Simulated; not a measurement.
Program: an electronic-structure code.

input.yaml

```yaml
crystal:
  lattice:
    - [-4.152, -4.152, 0.0]
    - [4.152, -4.152, 0.0]
    - [0.0, 0.0, 5.318]
  atoms:
    - { symbol: Si, position: [0.51417553, 0.50335826, -0.01341146] }
    - { symbol: Si, position: [-0.0490171, 0.52789895, 0.26148234] }
    - { symbol: O, position: [0.22257683, 0.50421162, -0.02815448] }
    - { symbol: O, position: [-0.0511745, 0.16461393, 0.26132945] }
    - { symbol: O, position: [0.80876452, 0.53027968, -0.01391577] }
    - { symbol: O, position: [0.00028079, 0.80426767, 0.25361354] }
    - { symbol: Si, position: [0.49285381, 0.50225751, 0.51438115] }
    - { symbol: Si, position: [0.00597213, 0.50515636, 0.75979374] }
    - { symbol: O, position: [0.18653552, 0.53436913, 0.53219084] }
    - { symbol: O, position: [-0.0104204, 0.19901594, 0.7561882] }
    - { symbol: O, position: [0.79267531, 0.51155064, 0.51838899] }
    - { symbol: O, position: [0.00721085, 0.81261429, 0.75632176] }
    - { symbol: Si, position: [-0.01317379, -0.00323615, 0.00146339] }
    - { symbol: Si, position: [0.52142028, -0.01058391, 0.24213429] }
    - { symbol: O, position: [0.69475056, -0.03278326, -0.01437042] }
    - { symbol: O, position: [0.49985845, 0.69249219, 0.24638739] }
    - { symbol: O, position: [0.29895755, 0.01368354, 0.00956532] }
    - { symbol: O, position: [0.57603144, 0.28629376, 0.19034623] }
    - { symbol: Si, position: [-0.01420802, -0.00670863, 0.51096893] }
    - { symbol: Si, position: [0.4941236, 0.00321729, 0.7490176] }
    - { symbol: O, position: [0.68765846, -0.01428679, 0.5062428] }
    - { symbol: O, position: [0.49715968, 0.70452446, 0.74692565] }
    - { symbol: O, position: [0.29861148, 0.01352495, 0.49536169] }
    - { symbol: O, position: [0.5176121, 0.29906708, 0.7536152] }
    - { symbol: Ti, position: [0.24646902, 0.30361209, 0.2682756] }
basis:
  ecutwfc: 420.0
kpoints:
  mp_grid: { grid: [2, 2, 2] }
hamiltonian:
  xc: pbesol
  pseudopotentials: { kind: paw, paw: { folder: soft_1 } }
scf:
  occupations: { method: fermi_dirac, width: 0.02 }
  lower_state_search: "off"
  max_iter: 70
neb:
  images: 0
  f_tol: 0.05
  max_iterations: 8
  order_check: false
  max_displacement: 1.0
  optimiser: fire
  final_atoms:
    - { symbol: Si, position: [0.51305976, 0.50379961, 0.0014413] }
    - { symbol: Si, position: [-0.02159024, 0.51125603, 0.24211112] }
    - { symbol: O, position: [0.20091426, 0.48706222, 0.00943508] }
    - { symbol: O, position: [-0.07593723, 0.21452936, 0.1904252] }
    - { symbol: O, position: [0.80508212, 0.53355786, -0.0144204] }
    - { symbol: O, position: [0.00011833, 0.80826573, 0.24630708] }
    - { symbol: Si, position: [0.51402127, 0.50730939, 0.51094922] }
    - { symbol: Si, position: [0.0056756, 0.49748429, 0.74897509] }
    - { symbol: O, position: [0.2011922, 0.48707376, 0.49526505] }
    - { symbol: O, position: [-0.01804634, 0.20166726, 0.75357138] }
    - { symbol: O, position: [0.81209319, 0.51511119, 0.50621592] }
    - { symbol: O, position: [0.00285771, 0.79628561, 0.74681574] }
    - { symbol: Si, position: [-0.01447178, -0.00261178, -0.0134788] }
    - { symbol: Si, position: [0.54856208, -0.02746463, 0.26195937] }
    - { symbol: O, position: [0.69102186, -0.02934097, -0.01350594] }
    - { symbol: O, position: [0.49948384, 0.69629657, 0.25352] }
    - { symbol: O, position: [0.27711569, -0.00319306, -0.0283807] }
    - { symbol: O, position: [0.55121265, 0.33596234, 0.26145489] }
    - { symbol: Si, position: [0.00692032, -0.00143029, 0.51428097] }
    - { symbol: Si, position: [0.49400701, -0.00449463, 0.76005907] }
    - { symbol: O, position: [0.70739647, -0.0108971, 0.5184567] }
    - { symbol: O, position: [0.49269902, 0.68801563, 0.75642151] }
    - { symbol: O, position: [0.31409461, -0.03364427, 0.53208165] }
    - { symbol: O, position: [0.51034804, 0.30164549, 0.75608308] }
    - { symbol: Ti, position: [0.25347157, 0.1970456, 0.26829941] }
```

Launched with:

```bash
$ dft run input.yaml --threads 1 --pin off --max-ram 3072MiB --backend cpu --events-out ev --progress --plain --runs-dir out
```

Q: What does the program answer?

A: The program refused the input.

```
Error: invalid value for `neb.images`: must be ≥ 1; got 0
```

Time and hardware: a run of the PBEsol path search behind this (25 atoms in its input) lasted 0.03 s of wall time on one thread of Intel Xeon Platinum 8259CL (Skylake/Cascade Lake). The host was shared with other jobs. The program was a development build.
